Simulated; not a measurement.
# K2CuBiCl6: a trial structure relaxed, part 2 of 2

Aim: relax K2CuBiCl6 from this start, structure listed in a database for this formula (Fm-3m, No. 225), and see where it ends.

DFT r2SCAN, scalar-relativistic, plane waves, PAW.

## 3. The relaxation

File input.yaml:

```yaml
crystal:
  lattice:
    - [0.0, 5.233107, 5.233107]
    - [5.233107, 0.0, 5.233107]
    - [5.233107, 5.233107, 0.0]
  atoms:
    - { symbol: K, position: [0.75, 0.75, 0.75] }
    - { symbol: K, position: [0.25, 0.25, 0.25] }
    - { symbol: Cu, position: [0.5, 0.5, 0.5] }
    - { symbol: Bi, position: [0.0, 0.0, 0.0] }
    - { symbol: Cl, position: [0.739423, 0.260577, 0.260577] }
    - { symbol: Cl, position: [0.260577, 0.260577, 0.739423] }
    - { symbol: Cl, position: [0.260577, 0.739423, 0.739423] }
    - { symbol: Cl, position: [0.260577, 0.739423, 0.260577] }
    - { symbol: Cl, position: [0.739423, 0.260577, 0.739423] }
    - { symbol: Cl, position: [0.739423, 0.739423, 0.260577] }
basis:
  ecutwfc: 500
kpoints:
  mp_grid: { grid: [6, 6, 6] }
hamiltonian:
  xc: r2scan
scf:
  occupations: { method: gaussian, width: 0.02 }
output:
  forces: true
  stress: true
  eigenvalues: true
relax:
  adjacent_minimum: "off"
  f_tol: 0.01
  max_steps: 80
  cell: { stress_tol: 0.05 }
```

Launch:

```sh
$ dft run input.yaml --threads 1 --pin off --max-ram 2560MiB --backend cpu --events-out ev --progress --plain --runs-dir out
```

The program printed:

```text
Warning: RAYON_NUM_THREADS=1 ignored (pool sized by the plan → 1); use --threads N
Engine: dft, x86_64-unknown-linux-gnu
Pseudopotentials: kind: paw
Pseudopotential: K, paw, valence charge 9, recommended cutoff 500 eV (meta_gga), K.paw
Pseudopotential: Cu, paw, valence charge 19, recommended cutoff 500 eV (meta_gga), Cu.paw
Pseudopotential: Bi, paw, valence charge 15, recommended cutoff 500 eV (meta_gga), Bi.paw
Pseudopotential: Cl, paw, valence charge 7, recommended cutoff 500 eV (meta_gga), Cl.paw
Functional definition: r2SCAN
  parameter k0 = 0.174
  parameter k1 = 0.065
  parameter a1 = 4.9479
  exchange = r2scan_x(k0 = k0, k1 = k1, a1 = a1)
  correlation = r2scan_c
Crystal: 10 atoms, lattice volume = 286.622 Å³
Basis set: ecut = 500 eV, 7391 PW (Γ), exchange–correlation on 216×216×216 points (64 copies of the dense FFT grid, shifted against one another)
Bands: 57, of which v1, the nominal top of the filled ones, is band 47 counted from 1 (46 counted from 0)
Symmetry: 48 space group operations
Space group: Fm-3m (ITA 225), of the structure as read, at distance tolerance 6.6e-5 Å
k-points: 16 of 216
Non-local potential: K, projectors of the file, l = 0: 3, l = 1: 2, l = 2: 2
Non-local potential: Cu, projectors of the file, l = 0: 3, l = 1: 2, l = 2: 3, l = 3: 1
Non-local potential: Bi, projectors of the file, l = 0: 2, l = 1: 2, l = 2: 2, l = 3: 2
Non-local potential: Cl, projectors of the file, l = 0: 2, l = 1: 2, l = 2: 2
PAW form: soft (Blöchl's): semilocal exchange-correlation on the pseudo side does not see the compensation charge
PAW frozen core: K, regenerated for the run's functional (the file was generated under x = pbe(κ = 0.804, μ = 0.2195149727645171), c = pbe(β = 0.06672455060314922))
PAW frozen core: Cu, regenerated for the run's functional (the file was generated under x = pbe(κ = 0.804, μ = 0.2195149727645171), c = pbe(β = 0.06672455060314922))
PAW frozen core: Bi, regenerated for the run's functional (the file was generated under x = pbe(κ = 0.804, μ = 0.2195149727645171), c = pbe(β = 0.06672455060314922))
PAW frozen core: Cl, regenerated for the run's functional (the file was generated under x = pbe(κ = 0.804, μ = 0.2195149727645171), c = pbe(β = 0.06672455060314922))
PAW one-centre angular grid: K, 302 points (default); XC on 160 Gauss nodes
PAW one-centre angular grid: Cu, 590 points (default); XC on 160 Gauss nodes
PAW one-centre angular grid: Bi, 590 points (default); XC on 160 Gauss nodes
PAW one-centre angular grid: Cl, 302 points (default); XC on 160 Gauss nodes
Initial density: superposition of atomic densities (neutral atoms: chi_scale 0, normalization atom), corrected by the library's trained network
Initial wavefunctions: pseudopotential atomic-orbital guess
Functional: x = r2scan, c = r2scan; τ floored in thin density (d = 2e-4 eV/Å³)
SCF iter   1: F=—  HF=-28642.986709 eV  |F-HF|=—  |Δ(HF+E_count)|=         —  Δρ=1.22e-2  dr2=2.74e-1  dr2_τ=1.57e-2  ethr=1.77e-3  ⟨swp⟩=10.7  Hψ=4324  notcnv=0  defer=4
preconditioner: auto → Resta (q_TF=auto, 2.266 Å⁻¹)  ε∞=3.3  [insulator: Δε(μ)=1.478 eV  Ē_g=12.276 eV  σ=0.020 eV  W_gap=1.00  n_scr=58 (ndim 8)  ℏωp=18.6 eV  f_vac=0.104  D(μ)=0.00/eV (n_scr^D=0)  ε∞_Penn≈3.3]
SCF iter   2: F=—  HF=-28643.049431 eV  |F-HF|=—  |Δ(HF+E_count)|=   6.27e-2  Δρ=1.09e-2  dr2=2.40e-1  dr2_τ=2.25e-3  ethr=2.92e-4  ⟨swp⟩=3.0  Hψ=1939  notcnv=0  defer=82
SCF iter   3: F=—  HF=-28642.997490 eV  |F-HF|=—  |Δ(HF+E_count)|=   5.19e-2  Δρ=3.57e-3  dr2=2.30e-2  dr2_τ=2.80e-4  ethr=2.56e-4  ⟨swp⟩=2.5  Hψ=1868  notcnv=0  defer=82
SCF iter   4: F=—  HF=-28642.994986 eV  |F-HF|=—  |Δ(HF+E_count)|=   2.50e-3  Δρ=4.61e-4  dr2=5.48e-4  dr2_τ=6.17e-5  ethr=2.45e-5  ⟨swp⟩=2.5  Hψ=1036  notcnv=0  defer=82
SCF iter   5: F=—  HF=-28642.995096 eV  |F-HF|=—  |Δ(HF+E_count)|=   1.11e-4  Δρ=2.85e-4  dr2=2.32e-4  dr2_τ=3.72e-6  ethr=5.83e-7  ⟨swp⟩=2.2  Hψ=1151  notcnv=0  defer=82
SCF iter   6: F=—  HF=-28642.995100 eV  |F-HF|=—  |Δ(HF+E_count)|=   3.13e-6  Δρ=3.96e-5  dr2=4.75e-6  dr2_τ=3.98e-7  ethr=2.47e-7  ⟨swp⟩=2.0  Hψ=1120  notcnv=0  defer=82
SCF iter   7: F=—  HF=-28642.994999 eV  |F-HF|=—  |Δ(HF+E_count)|=   1.01e-4  Δρ=2.66e-5  dr2=1.74e-6  dr2_τ=1.76e-8  ethr=5.05e-9  ⟨swp⟩=2.4  Hψ=1311  notcnv=0  defer=82
SCF iter   8: F=-28642.994999 eV  HF=-28642.994999 eV  |F-HF|=9.22e-9  |Δ(HF+E_count)|=   3.69e-8  Δρ=4.20e-6  dr2=4.86e-8  dr2_τ=1.32e-9  ethr=1.06e-10  ⟨swp⟩=13.7  Hψ=5331  notcnv=0
SCF 1 converged in 8 iterations: F = -28642.994999 eV  dr2 = 4.86e-8
relax step   1: F+E_penalty+E_count = -28642.99499876 eV  Δ(F+E_penalty+E_count) = +0.000e0 eV  max|allowed force component| = 1.324e-2 eV/Å  Δτ_max = 0.0000 Å  P = -1.048 GPa  Ω = 286.622 Å³  (8 SCF iters, dr2 threshold 1.00e-7 eV, accepted)
Crystal: 10 atoms, lattice volume = 278.366 Å³
Basis set: ecut = 500 eV, 7119 PW (Γ), exchange–correlation on 216×216×216 points (64 copies of the dense FFT grid, shifted against one another)
Initial density: handed on by an earlier stage of this run
Initial wavefunctions: those handed on with the density
iter 1 solved again at ethr=1.50e-5 eV; its pass at ethr=3.10e-3 eV (dr2=1.41e-2 eV) is discarded
SCF iter   1: F=—  HF=-28642.971090 eV  |F-HF|=—  |Δ(HF+E_count)|=         —  Δρ=1.87e-3  dr2=1.39e-2  dr2_τ=4.25e-2  ethr=1.50e-5  ⟨swp⟩=4.7  Hψ=4316  notcnv=0
preconditioner: auto → Resta (q_TF=auto, 2.277 Å⁻¹)  ε∞=3.3  [insulator: Δε(μ)=1.262 eV  Ē_g=12.382 eV  σ=0.020 eV  W_gap=1.00  n_scr=58 (ndim 8)  ℏωp=18.9 eV  f_vac=0.092  D(μ)=0.00/eV (n_scr^D=0)  ε∞_Penn≈3.3]
SCF iter   2: F=—  HF=-28643.016406 eV  |F-HF|=—  |Δ(HF+E_count)|=   4.53e-2  Δρ=1.61e-3  dr2=4.15e-3  dr2_τ=1.09e-4  ethr=1.48e-5  ⟨swp⟩=5.3  Hψ=2116  notcnv=0
SCF iter   3: F=—  HF=-28643.015666 eV  |F-HF|=—  |Δ(HF+E_count)|=   7.40e-4  Δρ=7.45e-4  dr2=1.86e-3  dr2_τ=1.91e-5  ethr=4.42e-6  ⟨swp⟩=2.0  Hψ=1856  notcnv=0  defer=32
SCF iter   4: F=—  HF=-28643.015351 eV  |F-HF|=—  |Δ(HF+E_count)|=   3.14e-4  Δρ=2.52e-4  dr2=2.79e-4  dr2_τ=8.46e-6  ethr=1.98e-6  ⟨swp⟩=2.0  Hψ=917  notcnv=0  defer=32
SCF iter   5: F=—  HF=-28643.015215 eV  |F-HF|=—  |Δ(HF+E_count)|=   1.36e-4  Δρ=1.46e-4  dr2=5.57e-5  dr2_τ=1.25e-6  ethr=2.97e-7  ⟨swp⟩=2.0  Hψ=1305  notcnv=0  defer=32
SCF iter   6: F=—  HF=-28643.015215 eV  |F-HF|=—  |Δ(HF+E_count)|=   3.55e-7  Δρ=2.71e-5  dr2=2.96e-6  dr2_τ=8.50e-8  ethr=5.93e-8  ⟨swp⟩=2.0  Hψ=1317  notcnv=0  defer=32
SCF iter   7: F=-28643.015216 eV  HF=-28643.015216 eV  |F-HF|=2.52e-9  |Δ(HF+E_count)|=   6.20e-7  Δρ=9.23e-6  dr2=2.38e-7  dr2_τ=1.80e-8  ethr=1.06e-9  ⟨swp⟩=12.5  Hψ=4771  notcnv=0
SCF 2 converged in 7 iterations: F = -28643.015216 eV  dr2 = 2.38e-7
relax step   2: F+E_penalty+E_count = -28643.01521582 eV  Δ(F+E_penalty+E_count) = -2.022e-2 eV  max|allowed force component| = 2.049e-1 eV/Å  Δτ_max = 0.0126 Å  P = +0.065 GPa  Ω = 278.366 Å³  energy of the carried Pulay correction = +1.007e-3 eV  (7 SCF iters, dr2 threshold 1.00e-6 eV, accepted)
Crystal: 10 atoms, lattice volume = 274.534 Å³
Basis set: ecut = 500 eV, 6879 PW (Γ), exchange–correlation on 216×216×216 points (64 copies of the dense FFT grid, shifted against one another)
iter 1 solved again at ethr=3.84e-5 eV; its pass at ethr=3.10e-3 eV (dr2=3.61e-2 eV) is discarded
SCF iter   1: F=—  HF=-28643.012527 eV  |F-HF|=—  |Δ(HF+E_count)|=         —  Δρ=3.91e-3  dr2=3.73e-2  dr2_τ=8.73e-2  ethr=3.84e-5  ⟨swp⟩=4.5  Hψ=4315  notcnv=0
preconditioner: auto → Resta (q_TF=auto, 2.282 Å⁻¹)  ε∞=3.4  [insulator: Δε(μ)=1.032 eV  Ē_g=12.349 eV  σ=0.020 eV  W_gap=1.00  n_scr=58 (ndim 8)  ℏωp=19.0 eV  f_vac=0.087  D(μ)=0.00/eV (n_scr^D=0)  ε∞_Penn≈3.4]
SCF iter   2: F=—  HF=-28643.026869 eV  |F-HF|=—  |Δ(HF+E_count)|=   1.43e-2  Δρ=4.01e-3  dr2=2.88e-2  dr2_τ=2.42e-4  ethr=3.84e-5  ⟨swp⟩=3.8  Hψ=2004  notcnv=0
SCF iter   3: F=—  HF=-28643.019758 eV  |F-HF|=—  |Δ(HF+E_count)|=   7.11e-3  Δρ=5.02e-4  dr2=6.15e-4  dr2_τ=3.00e-5  ethr=3.07e-5  ⟨swp⟩=2.4  Hψ=1860  notcnv=0  defer=57
SCF iter   4: F=—  HF=-28643.019610 eV  |F-HF|=—  |Δ(HF+E_count)|=   1.49e-4  Δρ=2.22e-4  dr2=1.59e-4  dr2_τ=4.20e-6  ethr=6.54e-7  ⟨swp⟩=2.4  Hψ=1233  notcnv=0  defer=57
SCF iter   5: F=—  HF=-28643.019625 eV  |F-HF|=—  |Δ(HF+E_count)|=   1.49e-5  Δρ=1.33e-4  dr2=5.43e-5  dr2_τ=5.95e-7  ethr=1.69e-7  ⟨swp⟩=2.1  Hψ=1311  notcnv=0  defer=57
SCF iter   6: F=—  HF=-28643.019619 eV  |F-HF|=—  |Δ(HF+E_count)|=   5.81e-6  Δρ=1.69e-5  dr2=1.35e-6  dr2_τ=6.74e-8  ethr=5.78e-8  ⟨swp⟩=2.0  Hψ=1095  notcnv=0  defer=57
SCF iter   7: F=-28643.019619 eV  HF=-28643.019619 eV  |F-HF|=1.05e-8  |Δ(HF+E_count)|=   3.17e-7  Δρ=9.57e-6  dr2=2.62e-7  dr2_τ=6.99e-9  ethr=1.06e-9  ⟨swp⟩=12.2  Hψ=4756  notcnv=0
SCF 3 converged in 7 iterations: F = -28643.019619 eV  dr2 = 2.62e-7
relax step   3: F+E_penalty+E_count = -28643.01961919 eV  Δ(F+E_penalty+E_count) = -4.403e-3 eV  max|allowed force component| = 1.404e-1 eV/Å  Δτ_max = 0.0354 Å  P = +0.239 GPa  Ω = 274.534 Å³  energy of the carried Pulay correction = +1.485e-3 eV  (7 SCF iters, dr2 threshold 1.00e-6 eV, accepted)
[... 10 lines left out ...]
relax step   4: F+E_penalty+E_count = -28643.02744001 eV  Δ(F+E_penalty+E_count) = -7.821e-3 eV  max|allowed force component| = 1.740e-3 eV/Å  Δτ_max = 0.0156 Å  P = -0.028 GPa  Ω = 277.497 Å³  energy of the carried Pulay correction = +1.115e-3 eV  (6 SCF iters, dr2 threshold 1.00e-6 eV, accepted)
Initial wavefunctions: pseudopotential atomic-orbital guess (no wavefunctions were taken with the density)
iter 1 solved again at ethr=8.34e-8 eV; its pass at ethr=3.10e-3 eV (dr2=7.84e-5 eV) is discarded
SCF iter   1: F=—  HF=-28643.026503 eV  |F-HF|=—  |Δ(HF+E_count)|=         —  Δρ=3.66e-5  dr2=8.89e-7  dr2_τ=2.38e-6  ethr=8.34e-8  ⟨swp⟩=4.5  Hψ=7555  notcnv=0
preconditioner: auto → Resta (q_TF=auto, 2.278 Å⁻¹)  ε∞=3.4  [insulator: Δε(μ)=1.191 eV  Ē_g=12.332 eV  σ=0.020 eV  W_gap=1.00  n_scr=58 (ndim 8)  ℏωp=18.9 eV  f_vac=0.092  D(μ)=0.00/eV (n_scr^D=0)  ε∞_Penn≈3.4]
SCF iter   2: F=—  HF=-28643.026402 eV  |F-HF|=—  |Δ(HF+E_count)|=   1.01e-4  Δρ=3.78e-5  dr2=1.97e-6  dr2_τ=1.35e-7  ethr=9.45e-10  ⟨swp⟩=2.0  Hψ=1664  notcnv=0
SCF iter   3: F=—  HF=-28643.026402 eV  |F-HF|=—  |Δ(HF+E_count)|=   2.14e-7  Δρ=1.83e-5  dr2=5.71e-7  dr2_τ=6.16e-8  ethr=9.45e-10  ⟨swp⟩=2.0  Hψ=1664  notcnv=0
SCF iter   4: F=—  HF=-28643.026402 eV  |F-HF|=—  |Δ(HF+E_count)|=   3.43e-8  Δρ=1.99e-6  dr2=1.89e-8  dr2_τ=4.42e-10  ethr=6.07e-10  ⟨swp⟩=2.0  Hψ=1648  notcnv=0
SCF iter   5: F=—  HF=-28643.026402 eV  |F-HF|=—  |Δ(HF+E_count)|=   3.77e-9  Δρ=9.78e-7  dr2=2.30e-9  dr2_τ=2.98e-10  ethr=2.02e-11  ⟨swp⟩=2.0  Hψ=1645  notcnv=0
SCF iter   6: F=—  HF=-28643.026402 eV  |F-HF|=—  |Δ(HF+E_count)|=  6.98e-10  Δρ=4.50e-7  dr2=6.77e-10  dr2_τ=2.71e-11  ethr=2.45e-12  ⟨swp⟩=2.0  Hψ=1664  notcnv=0
SCF iter   7: F=-28643.026402 eV  HF=-28643.026402 eV  |F-HF|=2.91e-11  |Δ(HF+E_count)|=  3.86e-10  Δρ=1.33e-7  dr2=7.23e-11  dr2_τ=2.84e-12  ethr=1.00e-12  ⟨swp⟩=5.6  Hψ=3975  notcnv=0
SCF 5 converged in 7 iterations: F = -28643.026402 eV  dr2 = 7.23e-11
relax step   5: F+E_penalty+E_count = -28643.02640188 eV  Δ(F+E_penalty+E_count) = +1.038e-3 eV  max|allowed force component| = 2.022e-3 eV/Å  Δτ_max = 0.0000 Å  P = -0.030 GPa  Ω = 277.497 Å³  stress off target by 3.01e-2 GPa  SCF on the basis re-selected at this cell (its energy is not comparable with the rows above)  (7 SCF iters)
basis re-selected at this cell: Δ(F+E_penalty+E_count) = +1.038e-3 eV, ΔP = -0.003 GPa vs the last step (what re-selecting the basis moved, of the pressure what is left beyond the Pulay correction that the steps carried, after the strain that the cell walked since its last selection, with what the two solves' SCF thresholds leave and, on support functions, any second-order correction that the steps lacked; it is no measure of the basis error at this ecutwfc). This SCF's stress stands 3.01e-2 GPa from its target on what of the cell is left free (relax.cell.stress_tol is 5.00e-2 GPa) and its largest allowed force component is 2.02e-3 eV/Å (relax.f_tol is 1.00e-2 eV/Å): within both
SCF converged after 7 iterations
Free energy (F): -28643.026402 eV
Harris-Foulkes:  -28643.026402 eV  (|F-HF|=2.91e-11)
Internal energy: -28643.026402 eV  (E = F + TS)
E sigma→0 (E₀):  -28643.026402 eV
Fermi energy:    5.430970 eV
--- Per-component energies (eV) ---
  E_band       = -1123.690472
  E_kinetic    = 2071.869813
  E_local      = -11471.480094  (includes V_loc(G=0)·N_el)
  E_nonlocal   = 1175.448907
  E_hartree    = 4657.853208
  E_xc         = -1116.214112
  E_vxc        = -1459.882603  (∫ρ·V_xc dr)
  E_paw        = -17957.700046  (= ΣΔE_a)
  E_vpaw       = -839.765549  (= ΣTr[D̂ρ^β])
  E_aug_tail   = 0.000083  (compensation charges beyond the density's cutoff)
  E_vtau       = 84.411929  (kinetic-family band-sum trace: ∫τ·v_τ [+ j·A + Jᵃ·Aᵃ] dr)
  E_ewald      = -6002.167790
  E_core_change = -0.636372  (= ΣΔE_core)
  E_smearing   = -0.000000  (= −TS)
  E_closure    = -0.000000  (closes the sum)
  Σ components = -28643.026402   (vs F -28643.026402, Δ=0.00e0)
--- Forces (eV/Å), atoms counted from 1 ---
  atom   1  K      0.00000000     0.00000000     0.00000000
  atom   2  K     -0.00000000    -0.00000000    -0.00000000
  atom   3  Cu     0.00000000    -0.00000000    -0.00000000
  atom   4  Bi    -0.00000000     0.00000000    -0.00000000
  atom   5  Cl     0.00202164     0.00000000     0.00000000
  atom   6  Cl     0.00000000     0.00000000     0.00202164
  atom   7  Cl    -0.00202164     0.00000000    -0.00000000
  atom   8  Cl     0.00000000     0.00202164     0.00000000
  atom   9  Cl    -0.00000000    -0.00202164    -0.00000000
  atom  10  Cl    -0.00000000    -0.00000000    -0.00202164
  max |Σ_I F_I| component: 6.79e-18 eV/Å
--- Stress (GPa, compression-positive) ---
       -0.030063      -0.000000      -0.000000
       -0.000000      -0.030063      -0.000000
       -0.000000      -0.000000      -0.030063
  P = ⅓ Tr σ = -0.0301 GPa (-0.301 kbar)
--- Band table (eV; the first three rows and the last of 16) ---
  k-point 0: bands = ["-109.9261", "-65.8113", "-65.8113", "-65.8113", "-27.0194", "-27.0184", "-20.0025", "-20.0025", "-19.9570", "-19.9570", "-19.9570", "-12.1637", "-11.3831", "-11.3831", "-11.3831", "-11.0708", "-11.0708", "-9.7226", "-9.7226", "-9.7226", "-9.7114", "-9.7114", "-9.7114", "-6.8264", "-1.1136", "-1.1136", "-1.1136", "0.1751", "0.1751", "0.1751", "0.4501", "0.6160", "0.6160", "1.4685", "1.4685", "1.4685", "1.6054", "1.6054", "1.6054", "2.1310", "2.1310", "2.1310", "3.6268", "3.6268", "3.6268", "4.4736", "4.4736", "6.7808", "6.7808", "6.7808", "7.9538", "9.3432", "9.8261", "9.8261", "10.6599", "10.6620", "10.6620"]
  k-point 1: bands = ["-109.9261", "-65.8113", "-65.8113", "-65.8113", "-27.0193", "-27.0185", "-20.0025", "-20.0025", "-19.9570", "-19.9570", "-19.9570", "-12.1265", "-11.4459", "-11.3656", "-11.3656", "-11.0932", "-11.0932", "-9.7201", "-9.7201", "-9.7154", "-9.7100", "-9.7100", "-9.7074", "-6.7664", "-1.3502", "-1.0315", "-1.0315", "0.1944", "0.2283", "0.2283", "0.5562", "0.5562", "0.5743", "1.3797", "1.3797", "1.5072", "1.6211", "1.6211", "1.6772", "2.0372", "2.0372", "2.0828", "3.6331", "3.6415", "3.6415", "4.3080", "4.3080", "6.5953", "7.1258", "7.1258", "8.1977", "9.5121", "9.9855", "9.9855", "10.5601", "10.7825", "10.8014"]
  k-point 2: bands = ["-109.9261", "-65.8113", "-65.8113", "-65.8113", "-27.0191", "-27.0186", "-20.0026", "-20.0026", "-19.9570", "-19.9570", "-19.9570", "-12.0245", "-11.5971", "-11.3181", "-11.3181", "-11.1505", "-11.1505", "-9.7144", "-9.7144", "-9.7081", "-9.7081", "-9.7025", "-9.6991", "-6.6431", "-1.7193", "-0.8311", "-0.8311", "0.2659", "0.2987", "0.2987", "0.4767", "0.4767", "0.5709", "1.1471", "1.1471", "1.6138", "1.6735", "1.6735", "1.8491", "1.8491", "1.9573", "1.9682", "3.6350", "3.6630", "3.6630", "4.0704", "4.0704", "6.2215", "7.7699", "7.7699", "8.8045", "9.7866", "10.3919", "10.3919", "10.6105", "11.0588", "11.1505"]
  k-point 15: bands = ["-109.9261", "-65.8113", "-65.8113", "-65.8113", "-27.0189", "-27.0188", "-20.0027", "-20.0025", "-19.9570", "-19.9570", "-19.9570", "-11.8894", "-11.5923", "-11.4039", "-11.4001", "-11.2408", "-11.1088", "-9.7081", "-9.7069", "-9.7061", "-9.7009", "-9.6959", "-9.6889", "-6.5246", "-1.3640", "-0.8853", "-0.7761", "-0.2175", "0.1668", "0.4067", "0.4356", "0.8363", "0.9459", "1.0050", "1.1629", "1.2400", "1.3324", "1.3556", "1.4206", "1.6540", "1.8848", "1.9845", "3.6505", "3.7091", "3.7382", "4.1854", "4.7680", "7.3005", "7.3972", "7.5878", "9.9823", "10.2921", "10.3712", "10.4280", "10.9869", "11.2200", "11.5427"]
--- Relaxed structure (4 steps of the walk, 4 accepted, 1 SCFs on fresh bases) ---
  F+E_penalty+E_count = -28643.02640188 eV   max|allowed force component| = 2.022e-3 eV/Å   (the final SCF, on the basis selected at the relaxed cell)
  cell:  # Å, volume = 277.4972 Å³
    - [3.7419138366576987e-34, 5.176976900621481, 5.176976900621481]
    - [5.176976900621481, 3.025377144531754e-35, 5.176976900621481]
    - [5.176976900621481, 5.176976900621481, 2.4203017156254052e-34]
  atoms:
    - { symbol: K, position: [0.75, 0.75, 0.75] }
    - { symbol: K, position: [0.24999999999999997, 0.24999999999999997, 0.24999999999999997] }
    - { symbol: Cu, position: [0.49999999999999994, 0.49999999999999994, 0.49999999999999994] }
    - { symbol: Bi, position: [1.6574507992831666e-20, -1.1602155594981718e-19, 4.972352397849216e-20] }
    - { symbol: Cl, position: [0.7387348336300217, 0.2612651663699782, 0.26126516636997815] }
    - { symbol: Cl, position: [0.2612651663699782, 0.2612651663699782, 0.7387348336300217] }
    - { symbol: Cl, position: [0.2612651663699781, 0.7387348336300218, 0.7387348336300217] }
    - { symbol: Cl, position: [0.2612651663699782, 0.7387348336300217, 0.26126516636997815] }
    - { symbol: Cl, position: [0.7387348336300218, 0.2612651663699781, 0.7387348336300217] }
    - { symbol: Cl, position: [0.7387348336300218, 0.7387348336300218, 0.2612651663699781] }
```

Run time: 6.2 min. Hardware: 1 thread of Intel Xeon at 2.50GHz (Skylake/Cascade Lake), shared host; peak memory 1.4 GiB.

Step by step:

| step | E - E(step 1) (eV/cell) | largest force component (eV/Å) | pressure (GPa) | volume (Å³) |
| --- | --- | --- | --- | --- |
| 1 | 0.0000 | 0.0132 | -1.05 | 286.62 |
| 2 | -0.0202 | 0.2049 | 0.07 | 278.37 |
| 3 | -0.0246 | 0.1404 | 0.24 | 274.53 |
| 4 | -0.0324 | 0.0017 | -0.03 | 277.50 |
| 5 | -0.0314 | 0.0020 | -0.03 | 277.50 |

Step 1 is the start. Step 5 repeats the geometry before it on a plane-wave basis chosen anew for that cell, so its energy need not be comparable with the rows above.

Lengths and angles in the start's conventional setting:

|  | before | after | change |
| --- | --- | --- | --- |
| a (Å) | 10.466 | 10.354 | -1.1 % |
| b (Å) | 10.466 | 10.354 | -1.1 % |
| c (Å) | 10.466 | 10.354 | -1.1 % |
| volume (Å³/atom) | 28.66 | 27.75 | -3.2 % |
| shortest distance (Å) | 2.506 | 2.472 | -1.4 % |
| space group (0.01 Å) | Fm-3m | Fm-3m | same |

Forces and stress were held to the start's 48 operations: a distortion of lower symmetry was not tested.

## 4. Results

The summary covers parts 1 to 2. Changes of volume or cell count from the first structure of part 1.

Formation energies count from the elements, computed with the same settings in runs not shown here.

```
                          quantity                                                                         value
               cell (conventional)  a = 10.354 Å, b = 10.354 Å, c = 10.354 Å, α = 90.00°, β = 90.00°, γ = 90.00°
                       space group                                                               Fm-3m (No. 225)
                            volume                                                                 27.75 Å³/atom
                   gap on the mesh                                                                       1.19 eV
formation energy from the elements                                                                -1.467 eV/atom
```

In words: The space group stayed Fm-3m, and from the first guess the volume went from 28.66 to 27.75 Å³/atom. With -1.47 eV/atom it lies under the elements, which doesn't yet make it stable against other compounds of them. These runs have no spin-orbit coupling; with Bi it would split and shift bands.

These are semilocal Kohn-Sham gaps, which aren't the measured quantity. Such gaps usually fall short of the measured ones; spin-orbit coupling, left out here, narrows gaps with Bi, so the two errors partly cancel.
